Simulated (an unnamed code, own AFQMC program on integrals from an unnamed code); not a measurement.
**ScH₂O+ (singlet): AFQMC on the coupled-cluster ladder at scale of all distances = 0.879, def2-SVP**

How near does AFQMC come to the top of the ladder for ScH₂O+ (singlet)?

The runs use the unnamed code, Gaussian basis, and an in-house AFQMC program on its integrals; all values are calculated; def2-SVP, frozen cores.

The runs, in order: PBE (unrestricted); r2SCAN (unrestricted); PBE0 (unrestricted); wB97M-V (unrestricted); B2PLYP (unrestricted); CCSD(T) on RHF; CCSDT(Q) on RHF; Phaseless AFQMC, CISD trial on RHF; Phaseless AFQMC, single-determinant trial on RHF; Free-projection AFQMC, CISD trial on RHF; UHF; CCSD(T) on UHF; Phaseless AFQMC, CISD trial on UHF; Phaseless AFQMC, single-determinant trial on UHF.

32 further runs of the same task are left out: 26 that didn't finish, 6 set aside as unsound or not needed. Runs told in other sessions of the task aren't counted.

## Step 1: What is computed

The geometry derives from a PBE0/def2-TZVP stationary point (not a proven minimum). All distances are scaled together.

4 atoms, charge 1, spin multiplicity 1.

Atoms are counted from 1 here; the program's logs count them from 0.

Bond lengths: Sc1–O2 1.840 Å, Sc1–H3 2.439 Å, Sc1–H4 2.439 Å, O2–H3 0.851 Å, O2–H4 0.851 Å. Angles: O2–Sc1–H3 16.4°, O2–Sc1–H4 16.4°, H3–Sc1–H4 32.8°, Sc1–O2–H3 125.9°, Sc1–O2–H4 125.9°, H3–O2–H4 108.1°, Sc1–H3–O2 37.7°, Sc1–H4–O2 37.7°.

## Step 2: PBE (unrestricted)

The input, in.yaml:

```yaml
crystal:
  periodic: [false, false, false]
  atoms:
    - {symbol: Sc, position_ang: [0.000000, 0.000000, 0.542469]}
    - {symbol: O, position_ang: [0.000000, 0.000000, -1.297835]}
    - {symbol: H, position_ang: [0.000000, 0.688796, -1.797026]}
    - {symbol: H, position_ang: [0.000000, -0.688796, -1.797026]}
basis:
  gaussian: {orbitals: def2-SVP}
total_charge: 1
magnetization: {spin_polarized: true, initial_magnetization: 0}
hamiltonian: {xc: {name: PBE}}
output: {orbitals: {seedname: orbitals}}
```

On the command line:

```
$ dft run in.yaml --threads 1 --pin off --events-out ev --progress --plain --max-ram 1382MiB
```

Log:

```text
Functional definition: PBE
  name "PBE"
  cite "Perdew, Burke & Ernzerhof, Phys. Rev. Lett. 77, 3865 (1996) doi:10.1103/PhysRevLett.77.3865"
  parent pbe
  parameter kappa = 0.804
  parameter beta = 0.06672455060314922
  exchange = pbe_x(kappa = kappa, mu = beta*pi^2/3)
  correlation = pbe_c(beta = beta)
641 factors; their error is unknown
mean field evaluation 1: about -22735.3487 eV, gradient 7.5e1 eV
mean field evaluation 2: about -22681.6087 eV, gradient 1.3e2 eV
mean field evaluation 4: about -22747.4895 eV, gradient 3.5e1 eV
mean field evaluation 8: about -22757.2073 eV, gradient 3.0e0 eV
mean field evaluation 16: about -22757.2613 eV, gradient 6.0e-3 eV
mean field evaluation 32: about -22757.7258 eV, gradient 3.1e-3 eV
mean field evaluation 64: about -22757.7252 eV, gradient 6.3e-3 eV
mean field evaluation 96: about -22735.3487 eV, gradient 7.5e1 eV
mean field evaluation 128: about -22757.7237 eV, gradient 1.8e-6 eV
mean field evaluation 160: about -22757.4074 eV, gradient 1.6e-1 eV
mean field evaluation 192: about -22757.6879 eV, gradient 1.3e0 eV
mean field evaluation 224: about -22757.7231 eV, gradient 1.7e-1 eV
mean field evaluation 256: about -22755.4297 eV, gradient 1.4e0 eV
mean field evaluation 288: about -22754.6632 eV, gradient 1.2e1 eV
mean field evaluation 320: about -22757.3352 eV, gradient 1.1e0 eV
mean field evaluation 352: about -22757.3794 eV, gradient 1.1e0 eV
mean field evaluation 384: about -22757.7254 eV, gradient 7.9e-3 eV
mean field -22757.72581055 eV, -836.3309977972 hartree, gradient 2.8e-6 eV, S^2 0.847290; 23 other end points of the search recorded, 0 dependent functions left out
reference -22757.72584369 eV, -836.3309990151 hartree; 15, 15 occupied and 40, 40 virtual orbitals, 641 factors
Total energy: -22757.72584369 eV, -836.3309990151 hartree
```

It took 4.3 min on 1 thread of AMD EPYC, shared host.

From the report: ⟨S²⟩ of the determinant 0.847 (pure singlet: 0.00). The determinant of PBE (⟨S²⟩ 0.85) is far from a pure spin state, so its energy mixes those of several spin states; that is harmless only where they are near-degenerate.

## Step 3: r2SCAN (unrestricted)

Edit in.yaml of step 2 so:

```diff
@@ -11,3 +11,2 @@
 magnetization: {spin_polarized: true, initial_magnetization: 0}
-hamiltonian: {xc: {name: PBE}}
-output: {orbitals: {seedname: orbitals}}
+hamiltonian: {xc: {name: r2SCAN}}
```

The command is unchanged.

Log, shortened:

```text
Functional definition: r2SCAN
  name "r2SCAN"
  cite "Furness, Kaplan, Ning, Perdew & Sun, J. Phys. Chem. Lett. 11, 8208 (2020) doi:10.1021/acs.jpclett.0c02405"
  cite "Furness, Kaplan, Ning, Perdew & Sun, J. Phys. Chem. Lett. 11, 9248 (2020) doi:10.1021/acs.jpclett.0c03077"
  parent r2scan
[...]
641 factors; their error is unknown
[...]
mean field -22764.29008774 eV, -836.5722305344 hartree, gradient 8.9e-6 eV, S^2 0.900344; 12 other end points of the search recorded, 0 dependent functions left out
reference -22764.29009974 eV, -836.5722309753 hartree; 15, 15 occupied and 40, 40 virtual orbitals, 641 factors
Total energy: -22764.29009974 eV, -836.5722309753 hartree
```

It took 4.8 min on 1 thread of AMD EPYC, shared host.

From the report: ⟨S²⟩ of the determinant 0.900 (pure singlet: 0.00). The determinant of r2SCAN (⟨S²⟩ 0.90) is far from a pure spin state, so its energy mixes those of several spin states; that is harmless only where they are near-degenerate.

## Step 4: PBE0 (unrestricted)

Edit in.yaml of step 3 so:

```diff
@@ -11,2 +11,3 @@
 magnetization: {spin_polarized: true, initial_magnetization: 0}
-hamiltonian: {xc: {name: r2SCAN}}
+hamiltonian: {xc: {name: PBE0}}
+output: {orbitals: {seedname: orbitals}}
```

Launched as before.

Log, shortened:

```text
Functional definition: PBE0
  name "PBE0"
  cite "Adamo & Barone, J. Chem. Phys. 110, 6158 (1999) doi:10.1063/1.478522"
  cite "Perdew, Burke & Ernzerhof, Phys. Rev. Lett. 77, 3865 (1996) doi:10.1103/PhysRevLett.77.3865"
  parent pbe
[...]
576 factors; integrals over basis functions are off by at most 1.2e-3 eV
[...]
mean field -22758.87758595 eV, -836.3733247625 hartree, gradient 7.0e-6 eV, S^2 0.855484; 16 other end points of the search recorded, 0 dependent functions left out
reference -22758.87760755 eV, -836.3733255560 hartree; 15, 15 occupied and 40, 40 virtual orbitals, 576 factors
Total energy: -22758.87760755 eV, -836.3733255560 hartree
```

Wall time 3.6 min (1 thread of AMD EPYC, shared host).

From the report: ⟨S²⟩ of the determinant 0.855 (pure singlet: 0.00). The determinant of PBE0 (⟨S²⟩ 0.86) is far from a pure spin state, so its energy mixes those of several spin states; that is harmless only where they are near-degenerate.

## Step 5: wB97M-V (unrestricted)

Edit in.yaml of step 4 so:

```diff
@@ -11,3 +11,3 @@
 magnetization: {spin_polarized: true, initial_magnetization: 0}
-hamiltonian: {xc: {name: PBE0}}
+hamiltonian: {xc: {name: wB97M-V}}
 output: {orbitals: {seedname: orbitals}}
```

Same command.

Log:

```text
Functional definition: wB97M-V
  name "wB97M-V"
  cite "Mardirossian & Head-Gordon, J. Chem. Phys. 144, 214110 (2016) doi:10.1063/1.4952647"
  cite "Becke, J. Chem. Phys. 107, 8554 (1997) doi:10.1063/1.475007"
  cite "Vydrov & Van Voorhis, J. Chem. Phys. 133, 244103 (2010) doi:10.1063/1.3521275"
  # Of w^i u^j: cxij and so on, Table III.
  parameter omega = 0.3/bohr
  parameter cx = 0.15
  parameter cx01 = 1.007
  parameter cx10 = 0.259
  parameter css00 = 0.443
  parameter css04 = -1.437
  parameter css10 = -4.535
  parameter css20 = -3.390
  parameter css43 = 4.278
  parameter cos00 = 1.000
  parameter cos10 = 1.358
  parameter cos20 = 2.924
  parameter cos21 = -8.812
  parameter cos60 = -1.390
  parameter cos61 = 9.142
  parameter b = 6.0
  parameter c = 0.01
  gx(w, u) = 1 - cx + cx01*u + cx10*w
  gss(w, u) = css00 + css04*u^4 + css10*w + css20*w^2 + css43*w^4*u^3
  gos(w, u) = cos00 + cos10*w + (cos20 + cos21*u)*w^2 + (cos60 + cos61*u)*w^6
  exchange = spin_sum(e_x_unif_sr(omega)*gx(b97_w, b97_u_x)) + cx*exact_x_sr(omega) + exact_x_lr(omega)
  correlation = spin_sum(e_c_pw_mod_same_spin*gss(b97_w, b97_u_same))
      + integral(e_c_pw_mod_opposite_spin*gos(b97_w_opposite, b97_u_opposite)) + vv10(b, c)
576 factors; integrals over basis functions are off by at most 1.2e-3 eV
134 factors; integrals over basis functions are off by at most 3.5e-5 eV
mean field evaluation 1: about -22748.3468 eV, gradient 6.2e1 eV
mean field evaluation 2: about -22719.7160 eV, gradient 1.1e2 eV
mean field evaluation 4: about -22763.8747 eV, gradient 3.3e0 eV
mean field evaluation 8: about -22764.1061 eV, gradient 1.4e-1 eV
mean field evaluation 16: about -22764.1072 eV, gradient 5.2e-3 eV
mean field evaluation 32: about -22764.1794 eV, gradient 7.0e-1 eV
mean field evaluation 64: about -22764.3138 eV, gradient 9.2e-2 eV
Error: SIGTERM received: run cancelled behind 78 evaluations of the mean field
```

Run time: 5 min. Hardware: 1 thread of AMD EPYC, shared host.

The run was cut at its time limit; it gives no energy for the table.

## Step 6: B2PLYP (unrestricted)

Edit in.yaml of step 5 so:

```diff
@@ -11,3 +11,3 @@
 magnetization: {spin_polarized: true, initial_magnetization: 0}
-hamiltonian: {xc: {name: wB97M-V}}
-output: {orbitals: {seedname: orbitals}}
+hamiltonian: {xc: {name: B2PLYP}}
+correlation: {electrons: outside_noble_gas}
```

Launched as before.

Log, shortened:

```text
Functional definition: B2PLYP
  name "B2PLYP"
  cite "Grimme, J. Chem. Phys. 124, 034108 (2006) doi:10.1063/1.2148954"
  cite "Becke, Phys. Rev. A 38, 3098 (1988) doi:10.1103/PhysRevA.38.3098"
  cite "Lee, Yang & Parr, Phys. Rev. B 37, 785 (1988) doi:10.1103/PhysRevB.37.785"
[...]
576 factors; integrals over basis functions are off by at most 1.2e-3 eV
[...]
mean field -22756.17514230 eV, -836.2740117900 hartree, gradient 1.5e-6 eV, S^2 0.935896; 10 other end points of the search recorded, 0 dependent functions left out
10 core orbitals not correlated: weight in the atoms' cores, before any rotation towards them, 0.852 or more for the frozen orbitals, at most 0.140 for the correlated occupied ones
reference -22756.17527529 eV, -836.2740166772 hartree; 5, 5 occupied and 40, 40 virtual orbitals, 576 factors
second order -6.77223965 eV of doubles, -0.00000000 eV of singles
Total energy: -22758.00377999 eV, -836.3412129856 hartree
```

It took 70 s on 1 thread of AMD EPYC, shared host.

From the report: ⟨S²⟩ of the determinant 0.936 (pure singlet: 0.00). The determinant of B2PLYP (⟨S²⟩ 0.94) is far from a pure spin state, so its energy mixes those of several spin states; that is harmless only where they are near-degenerate.

## Step 7: CCSD(T) on RHF

Edit in.yaml of step 6 so:

```diff
@@ -10,4 +10,3 @@
 total_charge: 1
-magnetization: {spin_polarized: true, initial_magnetization: 0}
-hamiltonian: {xc: {name: B2PLYP}}
-correlation: {electrons: outside_noble_gas}
+magnetization: {spin_polarized: false}
+correlation: {method: ccsd_t, electrons: outside_noble_gas, hamiltonian_folder: ham}
```

The command is unchanged.

Log, shortened:

```text
Functional definition: HF
  name "HF"
  cite "Fock, Z. Phys. 61, 126 (1930) doi:10.1007/BF01340294"
  parent pbe
[...]
576 factors; integrals over basis functions are off by at most 1.2e-3 eV
[...]
mean field -22730.85387602 eV, -835.3434724178 hartree, gradient 1.3e-6 eV, S^2 0.000000; 8 other end points of the search recorded, 0 dependent functions left out; unrestricted orbitals would lower it
[...]
determinant -22730.85387602 eV, -835.3434724178 hartree, with singles and doubles -22737.51686092 eV, -835.5883325965 hartree
determinant -22728.96209691 eV, -835.2739508178 hartree, with singles and doubles -22735.12543391 eV, -835.5004492747 hartree
determinant -22728.94411868 eV, -835.2732901297 hartree, with singles and doubles -22735.09006959 eV, -835.4991496598 hartree
determinant -22728.58060275 eV, -835.2599311657 hartree, with singles and doubles -22735.07461247 eV, -835.4985816212 hartree
determinant -22727.81031473 eV, -835.2316236032 hartree, with singles and doubles -22734.37001035 eV, -835.4726879709 hartree
10 core orbitals not correlated: weight in the atoms' cores, before any rotation towards them, 0.895 or more for the frozen orbitals, at most 0.099 for the correlated occupied ones
reference -22730.85387602 eV, -835.3434724178 hartree; 5, 5 occupied and 40, 40 virtual orbitals, 576 factors
second order -6.08230586 eV of doubles, -0.00000000 eV of singles
cycle   1  -6.62455434 eV  change   -1.4e-1 eV  update   2.7e-2
[...]
cycle  20  -6.65967249 eV  change    1.8e-6 eV  update   4.7e-6
perturbative correction -0.12356543 eV, -0.0045409457 hartree
Total energy: -22737.63711394 eV, -835.5927518133 hartree
```

Wall time 8 s (1 thread of AMD EPYC, shared host).

From the report: correlation -6.7832 eV; T1 0.022; largest double amplitude 0.14.

This run also writes the integrals to the folder ham.

## Step 8: CCSDT(Q) on RHF

Edit in.yaml of step 7 so:

```diff
@@ -11,2 +11,2 @@
 magnetization: {spin_polarized: false}
-correlation: {method: ccsd_t, electrons: outside_noble_gas, hamiltonian_folder: ham}
+correlation: {method: ccsdt_q, electrons: outside_noble_gas}
```

Launched as before.

Log, shortened:

```text
Functional definition: HF
  name "HF"
  cite "Fock, Z. Phys. 61, 126 (1930) doi:10.1007/BF01340294"
  parent pbe
[...]
1045 factors; integrals over basis functions are off by at most 1.5e-7 eV
[...]
mean field -22730.85392725 eV, -835.3434743003 hartree, gradient 5.7e-6 eV, S^2 0.000000; 8 other end points of the search recorded, 0 dependent functions left out; unrestricted orbitals would lower it
[...]
determinant -22730.85392725 eV, -835.3434743003 hartree, with singles and doubles -22737.51696888 eV, -835.5883365636 hartree
determinant -22728.96215127 eV, -835.2739528153 hartree, with singles and doubles -22735.12552908 eV, -835.5004527721 hartree
determinant -22728.94417409 eV, -835.2732921660 hartree, with singles and doubles -22735.09016985 eV, -835.4991533444 hartree
determinant -22728.58067134 eV, -835.2599336863 hartree, with singles and doubles -22735.07470120 eV, -835.4985848818 hartree
determinant -22727.81040074 eV, -835.2316267638 hartree, with singles and doubles -22734.37013018 eV, -835.4726923745 hartree
10 core orbitals not correlated: weight in the atoms' cores, before any rotation towards them, 0.895 or more for the frozen orbitals, at most 0.099 for the correlated occupied ones
reference -22730.85392725 eV, -835.3434743003 hartree; 5, 5 occupied and 40, 40 virtual orbitals, 1045 factors
second order -6.08238431 eV of doubles, -0.00000000 eV of singles
cycle   1  -6.37620680 eV  change   -2.9e-1 eV  update   7.7e-2
[...]
cycle  40  -6.79261054 eV  change   -9.6e-8 eV  update   3.5e-7
perturbative correction -0.01189525 eV, -0.0004371425 hartree
Total energy: -22737.65843304 eV, -835.5935352758 hartree
```

It took 66 s on 1 thread of AMD EPYC, shared host; peak memory 0.31 GiB.

From the report: correlation -6.8045 eV; T1 0.022; largest double amplitude 0.15.

## Step 9: Phaseless AFQMC, CISD trial on RHF

It reads the integrals that the CCSD(T) run on this determinant wrote.

On the command line:

```
$ afqmc ham --method phaseless --trial cisd --walkers 60 --populations 1 --least-time 40 --time-step 0.005 --steps-per-block 50 --equilibration-blocks 40 --max-blocks 300 --target-error 0.00038 --factor-cut 1e-05 --seed 7722 --release-times 0.24,0.6,1.2,2,3,4.2 --release-step 0.04 --release-every 4 --taylor-order 6
```

Log:

```text
orbitals 45  electrons 5 5  factors 385 of 576
reference energy -835.34347242 Eh
CCSD correlation -0.24473819 Eh in 21 cycles, weight of the determinant in the CISD state 0.8601
energy of the start -835.588211 Eh
 block  time / (1/Eh)  mean weight  energy / Eh
     1     0.250  1.0001  -835.586707
     2     0.500  1.0016  -835.587463
     3     0.750  0.9978  -835.591736
     4     1.000  1.0012  -835.589676
     5     1.250  0.9981  -835.588553
     6     1.500  0.9995  -835.588775
     7     1.750  1.0005  -835.590162
     8     2.000  1.0007  -835.591776
     9     2.250  0.9967  -835.591535
    10     2.500  0.9997  -835.588839
    17     4.250  0.9970  -835.592583
    25     6.250  0.9991  -835.590996
    33     8.250  1.0015  -835.591085
    41    10.250  1.0006  -835.593356
    49    12.250  1.0009  -835.591751
    57    14.250  1.0007  -835.593291
    65    16.250  0.9996  -835.588373
    73    18.250  0.9995  -835.591584
    81    20.250  0.9984  -835.597997
    89    22.250  0.9997  -835.585224
    97    24.250  0.9989  -835.593077
   105    26.250  1.0026  -835.584427
   113    28.250  0.9989  -835.590216
   121    30.250  0.9974  -835.587965
   129    32.250  0.9999  -835.593335
   137    34.250  0.9982  -835.596371
   145    36.250  0.9969  -835.592983
   153    38.250  0.9983  -835.587841
   161    40.250  1.0024  -835.586329
   169    42.250  0.9989  -835.585554
   177    44.250  0.9983  -835.604633
   185    46.250  1.0002  -835.594131
   193    48.250  0.9970  -835.595027
   201    50.250  0.9995  -835.620863
   209    52.250  0.9965  -835.587234
   217    54.250  0.9997  -835.594640
   225    56.250  1.0003  -835.599350
   233    58.250  1.0020  -835.601374
   241    60.250  1.0032  -835.590072
   249    62.250  0.9964  -835.595471
   257    64.250  1.0024  -835.574905
   265    66.250  0.9998  -835.610176
   273    68.250  0.9973  -835.567874
   281    70.250  1.0018  -835.590658
   289    72.250  1.0015  -835.584934
   297    74.250  1.0010  -835.589391
   305    76.250  1.0005  -835.574956
   313    78.250  1.0016  -835.609612
   321    80.250  1.0000  -835.578108
   329    82.250  1.0033  -835.586571
   337    84.250  0.9985  -835.588466
blocks merged  error / Eh  count
     1  0.000498  300
     2  0.000577  150
     4  0.000655  75
     8  0.000709  37
    16  0.000712  18
    32  0.000753  9
released: time / (1/Eh)  energy / Eh  error  mean overlap
  0.24  -835.595721  0.001036  0.9959
  0.60  -835.594299  0.000966  0.9897
  1.20  -835.595191  0.001114  0.9730
  2.00  -835.594778  0.002284  0.9519
  3.00  -835.593681  0.002833  0.9513
  4.20  -835.588335  0.003828  0.9544
energy -835.593764 +/- 0.000712 Eh
```

Energy -22737.6646 ± 0.0194 eV. Caveats: constraint bias not in the error; error above the target.

## Step 10: Phaseless AFQMC, single-determinant trial on RHF

It reads the integrals that the CCSD(T) run on this determinant wrote.

On the command line:

```
$ afqmc ham --method phaseless --trial hf --walkers 120 --populations 1 --least-time 40 --time-step 0.005 --steps-per-block 20 --equilibration-blocks 160 --max-blocks 600 --target-error 0.00114 --factor-cut 1e-05 --seed 5674 --taylor-order 6
```

Log:

```text
orbitals 45  electrons 5 5  factors 385 of 576
reference energy -835.34347242 Eh
CCSD correlation -0.24473819 Eh in 21 cycles, weight of the determinant in the CISD state 0.8601
energy of the start -835.343472 Eh
 block  time / (1/Eh)  mean weight  energy / Eh
     1     0.100  1.0018  -835.432275
     2     0.200  1.0006  -835.505722
     3     0.300  1.0020  -835.528106
     4     0.400  1.0027  -835.585078
     5     0.500  1.0017  -835.586815
     6     0.600  1.0025  -835.567663
     7     0.700  1.0005  -835.567691
     8     0.800  1.0005  -835.537141
     9     0.900  0.9976  -835.544420
    10     1.000  1.0005  -835.541276
    20     2.000  0.9994  -835.569266
    39     3.900  0.9991  -835.563932
    58     5.800  0.9987  -835.551174
    77     7.700  1.0029  -835.643377
    96     9.600  1.0005  -835.569597
   115    11.500  1.0002  -835.607995
   134    13.400  1.0008  -835.609170
   153    15.300  1.0010  -835.564002
   172    17.200  1.0013  -835.584367
   191    19.100  1.0019  -835.584302
   210    21.000  1.0001  -835.581636
   229    22.900  0.9979  -835.565213
   248    24.800  0.9986  -835.568553
   267    26.700  1.0010  -835.637148
   286    28.600  1.0023  -835.580885
   305    30.500  1.0018  -835.621592
   324    32.400  1.0014  -835.599076
   343    34.300  1.0002  -835.580337
   362    36.200  1.0012  -835.606227
   381    38.100  0.9973  -835.590661
   400    40.000  1.0000  -835.602352
   419    41.900  0.9991  -835.602057
   438    43.800  1.0006  -835.575393
   457    45.700  0.9979  -835.561797
   476    47.600  0.9989  -835.590851
   495    49.500  1.0010  -835.589127
   514    51.400  0.9986  -835.600913
   533    53.300  0.9977  -835.582947
   552    55.200  1.0000  -835.562355
   571    57.100  1.0003  -835.588394
   590    59.000  1.0001  -835.599321
   609    60.900  0.9980  -835.619803
   628    62.800  1.0001  -835.589255
   647    64.700  0.9994  -835.578737
   666    66.600  1.0019  -835.615694
   685    68.500  0.9980  -835.575962
   704    70.400  1.0001  -835.578839
   723    72.300  1.0024  -835.588329
   742    74.200  0.9999  -835.575126
blocks merged  error / Eh  count
     1  0.000975  600
     2  0.001254  300
     4  0.001557  150
     8  0.001799  75
    16  0.001973  37
    32  0.002203  18
    64  0.002694  9
energy -835.597945 +/- 0.002203 Eh
```

Energy -22737.7784 ± 0.0599 eV. Caveats: constraint bias not in the error; error above the target. The error still grows with block length (0.0537 to 0.0733 eV), so the bar may be too small.

## Step 11: Free-projection AFQMC, CISD trial on RHF

It reads the integrals that the CCSD(T) run on this determinant wrote.

On the command line:

```
$ afqmc ham --method free --trial cisd --walkers 60 --time-step 0.03 --max-blocks 80 --target-error 0.00038 --factor-cut 1e-05 --seed 2698 --times 0,0.21,0.42,0.81,1.2,1.8,2.4,3 --taylor-order 8
```

Log:

```text
orbitals 45  electrons 5 5  factors 385 of 576
reference energy -835.34347242 Eh
CCSD correlation -0.24473819 Eh in 21 cycles, weight of the determinant in the CISD state 0.8601
repeat  energy at the last time / Eh  error
    10  -835.593154  0.001964
    20  -835.593291  0.001288
    30  -835.594151  0.001071
    40  -835.593905  0.000959
    50  -835.593351  0.000842
    60  -835.594083  0.000777
    70  -835.594141  0.000737
    80  -835.593983  0.000674
time / (1/Eh)  energy / Eh  error  mean overlap
  0.00  -835.587996  0.000535  1.1633
  0.21  -835.590687  0.000421  1.1656
  0.42  -835.592097  0.000397  1.1613
  0.81  -835.593056  0.000409  1.1666
  1.20  -835.593788  0.000453  1.1400
  1.80  -835.592879  0.000495  1.1578
  2.40  -835.593398  0.000640  1.1593
  3.00  -835.593983  0.000674  1.1801
energy -835.593983 +/- 0.000674 Eh
```

Energy -22737.6706 ± 0.0183 eV. Caveats: remainder of the start not in the error; error above the target.

[end of part 1 of 2]
